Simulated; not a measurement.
**Ti: a test of stability by relaxation**

This session takes Ti and sets out to disturb the structure and relax it again.

Method: DFT PBE, scalar-relativistic, plane waves, PAW.

2 further runs of the same task are left out: 2 set aside as unsound or not needed.

## Step 1: The system as given

It takes space group P6_3/mmc (No. 194, hexagonal). Conventional cell: a = 2.938 Å, b = 2.938 Å, c = 4.651 Å, α = 90.00°, β = 90.00°, γ = 120.00°. Ti (site symmetry -6m2) is surrounded by 12 Ti at 2.88 to 2.94 Å.

As a file:

```
Ti
1.0
     2.93846    0.00000    0.00000
    -1.46923    2.54478    0.00000
     0.00000    0.00000    9.30127
Ti
4
Direct
  0.33333 0.66667 0.12500
  0.33333 0.66667 0.62500
  0.66667 0.33333 0.37500
  0.66667 0.33333 0.87500
```

It is built from the cell relaxed beforehand with the same method (17.39 Å³/atom).

## Step 2: The reference: the undisturbed cell on the scan's mesh

input.yaml

```yaml
crystal:
  lattice:
    - [2.9384580612, 0.0, 0.0]
    - [-1.4692290306, 2.544779329, 0.0]
    - [0.0, 0.0, 9.301268029]
  atoms:
    - { symbol: Ti, position: [0.3333333333, 0.6666666667, 0.125] }
    - { symbol: Ti, position: [0.3333333333, 0.6666666667, 0.625] }
    - { symbol: Ti, position: [0.6666666667, 0.3333333333, 0.375] }
    - { symbol: Ti, position: [0.6666666667, 0.3333333333, 0.875] }
basis:
  ecutwfc: 420
kpoints:
  mp_grid: { grid: [12, 12, 4] }
hamiltonian:
  xc: pbe
scf:
  occupations: { method: gaussian, width: 0.15 }
output:
  forces: true
  stress: true
  eigenvalues: true
```

Command:

```bash
> dft run input.yaml --threads 2 --pin off --max-ram 5120MiB --backend cpu --events-out ev --progress --plain --runs-dir out
```

Standard output (excerpt; [...] marks lines left out):

```text
Warning: RAYON_NUM_THREADS=2 ignored (pool sized by the plan → 2); use --threads N
[...]
Pseudopotentials: kind: paw
Pseudopotential: Ti, paw, valence charge 12, recommended cutoff 420 eV (normal), Ti.paw
Functional definition: PBE
[...]
Crystal: 4 atoms, lattice volume = 69.552 Å³
Basis set: ecut = 420 eV, 1375 PW (Γ), exchange–correlation on 40×40×128 points (8 copies of the dense FFT grid, shifted against one another)
Bands: 29, of which v1, the nominal top of the filled ones, is band 24 counted from 1 (23 counted from 0)
Symmetry: 48 space group operations
Space group: P63/mmc (ITA 194), of the structure as read, at distance tolerance 4.1e-5 Å
k-points: 57 of 576
[...]
SCF iter   1: F=—  HF=-9998.690897 eV  |F-HF|=—  |Δ(HF+E_count)|=         —  Δρ=4.71e-3  dr2=7.16e-3  ethr=1.77e-3  ⟨swp⟩=4.1  Hψ=6126  notcnv=0
[...]
SCF iter   6: F=-9998.689995 eV  HF=-9998.689995 eV  |F-HF|=2.34e-9  |Δ(HF+E_count)|=   3.19e-9  Δρ=5.33e-6  dr2=1.09e-8  ethr=2.08e-10  ⟨swp⟩=5.6  Hψ=6051  notcnv=0
[...]
SCF converged after 6 iterations
Free energy (F): -9998.689995 eV
[...]
E sigma→0 (E₀):  -9998.666405 eV
Entropy (-TS):   -0.047180 eV (-11.795 meV/atom)
Fermi energy:    13.367478 eV
[...]
--- Forces (eV/Å), atoms counted from 1 ---
  atom   1  Ti     0.00000000    -0.00000000    -0.00000000
  atom   2  Ti     0.00000000    -0.00000000    -0.00000000
  atom   3  Ti    -0.00000000     0.00000000     0.00000000
  atom   4  Ti    -0.00000000     0.00000000     0.00000000
[...]
--- Stress (GPa, compression-positive) ---
        0.035634       0.000000      -0.000000
        0.000000       0.035634       0.000000
       -0.000000       0.000000       0.116533
  P = ⅓ Tr σ = 0.0626 GPa (0.626 kbar)
--- Band table (eV; the first three rows and the last of 57) ---
[...]
```

Wall time 3.1 s (2 threads of Arm Neoverse V1, shared host); peak memory 0.38 GiB.

The cell is repeated 2 times, 4 atoms in all. Reference values: F = -9998.6900 eV; pressure 0.06 GPa; largest force 0.000 eV/Å; gap on the mesh none (metal).

## Step 3: The disturbance

Atom 2 moved 0.06 Å. Displacements in the unstrained cell, with the mean shift removed:

```
atom  ux (Å)  uy (Å)  uz (Å)
 Ti1  -0.015   0.001   0.000
 Ti2   0.045  -0.004   0.001
 Ti3  -0.015   0.001   0.000
 Ti4  -0.015   0.001   0.000
```

## Step 4: The disturbed cell, one point

input.yaml

```yaml
crystal:
  lattice:
    - [2.9384580612, 0.0, 0.0]
    - [-1.4692290306, 2.544779329, 0.0]
    - [0.0, 0.0, 9.301268029]
  atoms:
    - { symbol: Ti, position: [0.3284746518, 0.6671268736, 0.1249811206] }
    - { symbol: Ti, position: [0.347909378, 0.665286046, 0.6250566382] }
    - { symbol: Ti, position: [0.6618079851, 0.3337935402, 0.3749811206] }
    - { symbol: Ti, position: [0.6618079851, 0.3337935402, 0.8749811206] }
basis:
  ecutwfc: 420
kpoints:
  mp_grid: { grid: [12, 12, 4] }
hamiltonian:
  xc: pbe
scf:
  occupations: { method: gaussian, width: 0.15 }
output:
  forces: true
  stress: true
  eigenvalues: true
  write_density: true
  write_potential: true
  elf: true
  volumetric_format: npy
```

Command:

```bash
> dft run input.yaml --threads 2 --pin off --max-ram 5120MiB --backend cpu --events-out ev --progress --plain --runs-dir out
```

Standard output (excerpt; [...] marks lines left out):

```text
Warning: RAYON_NUM_THREADS=2 ignored (pool sized by the plan → 2); use --threads N
[...]
[... 3 set-up lines as earlier in the session ...]
[...]
Crystal: 4 atoms, lattice volume = 69.552 Å³
Basis set: ecut = 420 eV, 1375 PW (Γ), exchange–correlation on 40×40×128 points (8 copies of the dense FFT grid, shifted against one another)
Bands: 29, of which v1, the nominal top of the filled ones, is band 24 counted from 1 (23 counted from 0)
Symmetry: 1 space group operations
Space group: P1 (ITA 1), of the structure as read, at distance tolerance 4.1e-5 Å
k-points: 292 of 576 (time reversal used)
[...]
SCF iter   1: F=—  HF=-9998.688257 eV  |F-HF|=—  |Δ(HF+E_count)|=         —  Δρ=4.69e-3  dr2=7.16e-3  ethr=1.77e-3  ⟨swp⟩=4.1  Hψ=31736  notcnv=0
[...]
SCF iter   6: F=-9998.687357 eV  HF=-9998.687357 eV  |F-HF|=2.23e-9  |Δ(HF+E_count)|=   4.25e-9  Δρ=5.33e-6  dr2=1.09e-8  ethr=2.08e-10  ⟨swp⟩=8.7  Hψ=49009  notcnv=0
[...]
SCF converged after 6 iterations
Free energy (F): -9998.687357 eV
[...]
E sigma→0 (E₀):  -9998.663704 eV
Entropy (-TS):   -0.047307 eV (-11.827 meV/atom)
Fermi energy:    13.365662 eV
[...]
--- Forces (eV/Å), atoms counted from 1 ---
  atom   1  Ti     0.00006997     0.00013127     0.00117940
  atom   2  Ti    -0.08759203     0.00839083    -0.00317351
  atom   3  Ti     0.04370928    -0.00425347    -0.00033960
  atom   4  Ti     0.04381293    -0.00426853     0.00233432
[...]
--- Stress (GPa, compression-positive) ---
        0.062518      -0.396180       0.000540
       -0.396180      -0.021611      -0.000064
        0.000539      -0.000064       0.126844
  P = ⅓ Tr σ = 0.0559 GPa (0.559 kbar)
--- Band table (eV; the first three rows and the last of 292) ---
[...]
```

Wall time 34 s (2 threads of Arm Neoverse V1, shared host); peak memory 0.66 GiB.

Density in a lattice plane of the grid's cell (edges 2.94 and 9.30 Å, at 0.334 of the third edge), which holds Ti.

Ten even steps from '0' (0.18 e/Å³) to '9' (9.01 e/Å³):
```
00000210
00005982
00005982
00000210
00000000
00000000
00000000
00000000
00000000
00000000
00000210
00005982
00005982
00000210
00000000
00000000
00000000
00000000
00000000
00000000
```
Columns run along the first of these edges and rows up along the second, over one cell in 8 and 20 even steps from the bottom left corner. Atoms in the plane (fractional): Ti at (0.66, 0.37), Ti at (0.66, 0.87).

ELF in the same plane.

Ten even steps from ' ' (0.11) to '@' (0.71):
```
  ++--  --##**..
  ::..--##::==##
  ::..--%%::==##
  ++--  --##**..
--==--::......::
      ..++%%%%==
  ::::  --@@@@--
  ::::  --@@@@--
      ..++%%%%==
--==--::..::::::
  ++--  --##**..
  ::..--%%::==##
  ::..--%%::==##
  ++--  --##**..
--====::......::
      ..**%%%%==
  ::..  ==@@%%::
  ::..  ==@@%%::
      ..**%%%%==
--====::......::
```
Columns run along the first of these edges and rows up along the second, over one cell in 8 and 20 even steps from the bottom left corner. Atoms in the plane (fractional): Ti at (0.66, 0.37), Ti at (0.66, 0.87).

Both are smooth fields of the valence electrons: close to the nuclei they are not physical.

Maxima of ELF outside the ion cores: 0.77 between the atoms, 2.0 Å from Ti.

## Step 5: Relaxation of the disturbed structure

Changes to input.yaml since step 4:

```diff
@@ -22,5 +22,6 @@
   eigenvalues: true
-  write_density: true
-  write_potential: true
-  elf: true
-  volumetric_format: npy
+relax:
+  adjacent_minimum: "off"
+  f_tol: 0.01
+  max_steps: 80
+  cell: { stress_tol: 0.1 }
```

Command:

```bash
> dft run input.yaml --threads 2 --pin off --max-ram 5120MiB --backend cpu --events-out ev --progress --plain --runs-dir out
```

Standard output (excerpt; [...] marks lines left out):

```text
Warning: RAYON_NUM_THREADS=2 ignored (pool sized by the plan → 2); use --threads N
[...]
[... 3 set-up lines as earlier in the session ...]
[...]
Crystal: 4 atoms, lattice volume = 69.552 Å³
Basis set: ecut = 420 eV, 1375 PW (Γ), exchange–correlation on 40×40×128 points (8 copies of the dense FFT grid, shifted against one another)
Bands: 29, of which v1, the nominal top of the filled ones, is band 24 counted from 1 (23 counted from 0)
[... 2 set-up lines as earlier in the session ...]
k-points: 292 of 576 (time reversal used)
[...]
SCF iter   1: F=—  HF=-9998.688257 eV  |F-HF|=—  |Δ(HF+E_count)|=         —  Δρ=4.69e-3  dr2=7.16e-3  ethr=1.77e-3  ⟨swp⟩=4.1  Hψ=31736  notcnv=0
[...]
        0.004775       0.016329       0.000530
        0.016329       0.010383      -0.000046
        0.000530      -0.000046       0.015950
  P = ⅓ Tr σ = 0.0104 GPa (0.104 kbar)
--- Band table (eV; the first three rows and the last of 292) ---
[...]
--- Relaxed structure (3 steps of the walk, 3 accepted, 1 SCFs on fresh bases) ---
  F+E_penalty+E_count = -9998.69000852 eV   max|allowed force component| = 4.301e-4 eV/Å   (the final SCF, on the basis selected at the relaxed cell)
  cell:  # Å, volume = 69.5838 Å³
    - [2.9384448457023096, -0.0006032182629450966, -1.8928112574666754e-5]
    - [-1.4697448251909013, 2.5448529941946867, 1.0859966885877837e-5]
    - [-5.9914228712239525e-5, 5.102107862014879e-6, 9.30635256378438]
  atoms:
    - { symbol: Ti, position: [0.3335380336425798, 0.6666649125493905, 0.1250001012576378] }
    - { symbol: Ti, position: [0.3333432847784793, 0.6665902666791704, 0.6249997075476799] }
    - { symbol: Ti, position: [0.666563756542815, 0.3333716518367042, 0.3750025985256147] }
    - { symbol: Ti, position: [0.6665549250361262, 0.333373168934735, 0.874997592669068] }
```

Run time: 2.1 min. Hardware: 2 threads of Arm Neoverse V1, shared host; peak memory 0.71 GiB.

Relaxation path:

```csv
step,E - E(step 1) (eV/cell),largest force component (eV/Å),pressure (GPa),volume (Å³)
1,0.0000,0.0876,0.06,69.55
2,-0.0019,0.0247,0.01,69.58
3,-0.0026,0.0004,0.01,69.58
4,-0.0027,0.0004,0.01,69.58
```

Step 1 is the start. Step 4 repeats the geometry before it on a plane-wave basis chosen anew for that cell, so its energy need not be comparable with the rows above.

|  | before | after | change |
| --- | --- | --- | --- |
| a (Å) | 2.938 | 2.938 | 0.0 % |
| b (Å) | 2.938 | 2.939 | 0.0 % |
| c (Å) | 9.301 | 9.306 | +0.1 % |
| γ (°) | 120.00 | 120.02 | 0.0 % |
| volume (Å³/atom) | 17.39 | 17.40 | 0.0 % |
| shortest distance (Å) | 2.846 | 2.879 | +1.1 % |
| space group (0.01 Å) | Pm | P6_3/mmc | changed |

## Step 6: The undisturbed cell

input.yaml

```yaml
crystal:
  lattice:
    - [-1.4692290306, -2.544779329, 4.6506340145]
    - [-1.4692290306, -2.544779329, -4.6506340145]
    - [5.8769161224, 0.0, 0.0]
  atoms:
    - { symbol: Ti, position: [0.2916666667, 0.0416666667, 0.8333333333] }
    - { symbol: Ti, position: [0.2916666667, 0.0416666667, 0.3333333333] }
    - { symbol: Ti, position: [0.7916666667, 0.5416666667, 0.8333333333] }
    - { symbol: Ti, position: [0.7916666667, 0.5416666667, 0.3333333333] }
    - { symbol: Ti, position: [0.7083333333, 0.9583333333, 0.1666666667] }
    - { symbol: Ti, position: [0.7083333333, 0.9583333333, 0.6666666667] }
    - { symbol: Ti, position: [0.2083333333, 0.4583333333, 0.1666666667] }
    - { symbol: Ti, position: [0.2083333333, 0.4583333333, 0.6666666667] }
basis:
  ecutwfc: 420
kpoints:
  mp_grid: { grid: [8, 8, 8] }
hamiltonian:
  xc: pbe
scf:
  occupations: { method: gaussian, width: 0.15 }
output:
  forces: true
  stress: true
  eigenvalues: true
```

Command:

```bash
> dft run input.yaml --threads 2 --pin off --max-ram 5120MiB --backend cpu --events-out ev --progress --plain --runs-dir out
```

Standard output (excerpt; [...] marks lines left out):

```text
Warning: RAYON_NUM_THREADS=2 ignored (pool sized by the plan → 2); use --threads N
[...]
[... 3 set-up lines as earlier in the session ...]
[...]
Crystal: 8 atoms, lattice volume = 139.105 Å³
Basis set: ecut = 420 eV, 2723 PW (Γ), exchange–correlation on 80×80×80 points (8 copies of the dense FFT grid, shifted against one another)
Bands: 58, of which v1, the nominal top of the filled ones, is band 48 counted from 1 (47 counted from 0)
Symmetry: 32 space group operations
Space group: P63/mmc (ITA 194), of the structure as read, at distance tolerance 5.2e-5 Å
k-points: 95 of 512
[...]
SCF iter   1: F=—  HF=-19997.382996 eV  |F-HF|=—  |Δ(HF+E_count)|=         —  Δρ=4.50e-3  dr2=1.18e-2  ethr=1.77e-3  ⟨swp⟩=5.8  Hψ=21338  notcnv=0
[...]
SCF iter   7: F=-19997.381167 eV  HF=-19997.381167 eV  |F-HF|=1.15e-9  |Δ(HF+E_count)|=   3.20e-8  Δρ=1.27e-6  dr2=2.64e-9  ethr=1.04e-10  ⟨swp⟩=5.7  Hψ=18047  notcnv=0
[...]
SCF converged after 7 iterations
Free energy (F): -19997.381167 eV
[...]
E sigma→0 (E₀):  -19997.335136 eV
Entropy (-TS):   -0.092062 eV (-11.508 meV/atom)
Fermi energy:    13.364213 eV
[...]
--- Forces (eV/Å), atoms counted from 1 ---
  atom   1  Ti    -0.00092492     0.00053401     0.00000000
  atom   2  Ti    -0.00092492     0.00053401     0.00000000
  atom   3  Ti    -0.00092492     0.00053401    -0.00000000
  atom   4  Ti    -0.00092492     0.00053401    -0.00000000
  atom   5  Ti     0.00092492    -0.00053401     0.00000000
  atom   6  Ti     0.00092492    -0.00053401     0.00000000
  atom   7  Ti     0.00092492    -0.00053401     0.00000000
  atom   8  Ti     0.00092492    -0.00053401     0.00000000
[...]
--- Stress (GPa, compression-positive) ---
        0.058534       0.002481      -0.000000
        0.002481       0.061399       0.000000
       -0.000000      -0.000000       0.014108
  P = ⅓ Tr σ = 0.0447 GPa (0.447 kbar)
--- Band table (eV; the first three rows and the last of 95) ---
[...]
```

Run time: 27 s. Hardware: 2 threads of Arm Neoverse V1, shared host; peak memory 0.78 GiB.

The cell is repeated 4 times, 8 atoms in all. The reference gives a free energy of -19997.3812 eV, pressure 0.04 GPa, largest force 0.001 eV/Å and gap on the mesh none (metal).

## Step 7: The disturbance

Atom 7 moved 1.20 Å. Displacements in the unstrained cell, with the mean shift removed:

```
atom  ux (Å)  uy (Å)  uz (Å)
 Ti1   0.144  -0.016   0.037
 Ti2   0.144  -0.016   0.037
 Ti3   0.144  -0.016   0.037
 Ti4   0.144  -0.016   0.037
 Ti5   0.144  -0.016   0.037
 Ti6   0.144  -0.016   0.037
 Ti7  -1.010   0.115  -0.262
 Ti8   0.144  -0.016   0.037
```

## Step 8: Single point of the disturbed structure

input.yaml

```yaml
crystal:
  lattice:
    - [-1.4692290306, -2.544779329, 4.6506340145]
    - [-1.4692290306, -2.544779329, -4.6506340145]
    - [5.8769161224, 0.0, 0.0]
  atoms:
    - { symbol: Ti, position: [0.2989293497, 0.0408803582, 0.8595088715] }
    - { symbol: Ti, position: [0.2989293497, 0.0408803582, 0.3595088715] }
    - { symbol: Ti, position: [0.7989293497, 0.5408803582, 0.8595088715] }
    - { symbol: Ti, position: [0.7989293497, 0.5408803582, 0.3595088715] }
    - { symbol: Ti, position: [0.7155960164, 0.9575470249, 0.1928422049] }
    - { symbol: Ti, position: [0.7155960164, 0.9575470249, 0.6928422049] }
    - { symbol: Ti, position: [0.1574945518, 0.4638374923, -0.0165621008] }
    - { symbol: Ti, position: [0.2155960164, 0.4575470249, 0.6928422049] }
basis:
  ecutwfc: 420
kpoints:
  mp_grid: { grid: [8, 8, 8] }
hamiltonian:
  xc: pbe
scf:
  occupations: { method: gaussian, width: 0.15 }
output:
  forces: true
  stress: true
  eigenvalues: true
```

Command:

```bash
> dft run input.yaml --threads 2 --pin off --max-ram 5120MiB --backend cpu --events-out ev --progress --plain --runs-dir out
```

Standard output (excerpt; [...] marks lines left out):

```text
Warning: RAYON_NUM_THREADS=2 ignored (pool sized by the plan → 2); use --threads N
[...]
[... 3 set-up lines as earlier in the session ...]
[...]
Crystal: 8 atoms, lattice volume = 139.105 Å³
Basis set: ecut = 420 eV, 2723 PW (Γ), exchange–correlation on 80×80×80 points (8 copies of the dense FFT grid, shifted against one another)
Bands: 58, of which v1, the nominal top of the filled ones, is band 48 counted from 1 (47 counted from 0)
[... 1 set-up line as earlier in the session ...]
Space group: P1 (ITA 1), of the structure as read, at distance tolerance 5.2e-5 Å
k-points: 260 of 512 (time reversal used)
[...]
SCF iter   1: F=—  HF=-19993.339923 eV  |F-HF|=—  |Δ(HF+E_count)|=         —  Δρ=2.22e-2  dr2=1.28e0  ethr=1.77e-3  ⟨swp⟩=6.7  Hψ=61572  notcnv=0
[...]
SCF iter   9: F=-19993.202693 eV  HF=-19993.202693 eV  |F-HF|=3.39e-9  |Δ(HF+E_count)|=   9.74e-9  Δρ=1.97e-6  dr2=7.44e-9  ethr=1.04e-10  ⟨swp⟩=4.0  Hψ=45456  notcnv=0
[...]
SCF converged after 9 iterations
Free energy (F): -19993.202693 eV
[...]
E sigma→0 (E₀):  -19993.139025 eV
Entropy (-TS):   -0.127336 eV (-15.917 meV/atom)
Fermi energy:    13.088485 eV
[...]
--- Forces (eV/Å), atoms counted from 1 ---
  atom   1  Ti     0.41547647     0.34168645     0.45775084
  atom   2  Ti    -0.15195973    -0.12995034    -0.12271597
  atom   3  Ti    -0.56416225     0.69913124    -1.45157449
  atom   4  Ti    -0.19145996    -0.16702977    -0.17115525
  atom   5  Ti    -0.48172560    -0.35747181     0.00715116
  atom   6  Ti    -0.63184151     1.93139792     0.10579322
  atom   7  Ti     7.82290646    -2.36695204     0.16021438
  atom   8  Ti    -6.21728027     0.04918344     1.01454281
[...]
--- Stress (GPa, compression-positive) ---
       10.609438      -2.731615      -2.432054
       -2.731616       5.698883      -1.112291
       -2.432054      -1.112291       3.702988
  P = ⅓ Tr σ = 6.6704 GPa (66.704 kbar)
--- Band table (eV; the first three rows and the last of 260) ---
[...]
```

It took 2.4 min on 2 threads of Arm Neoverse V1, shared host; peak memory 1.5 GiB.

[end of part 1 of 2]
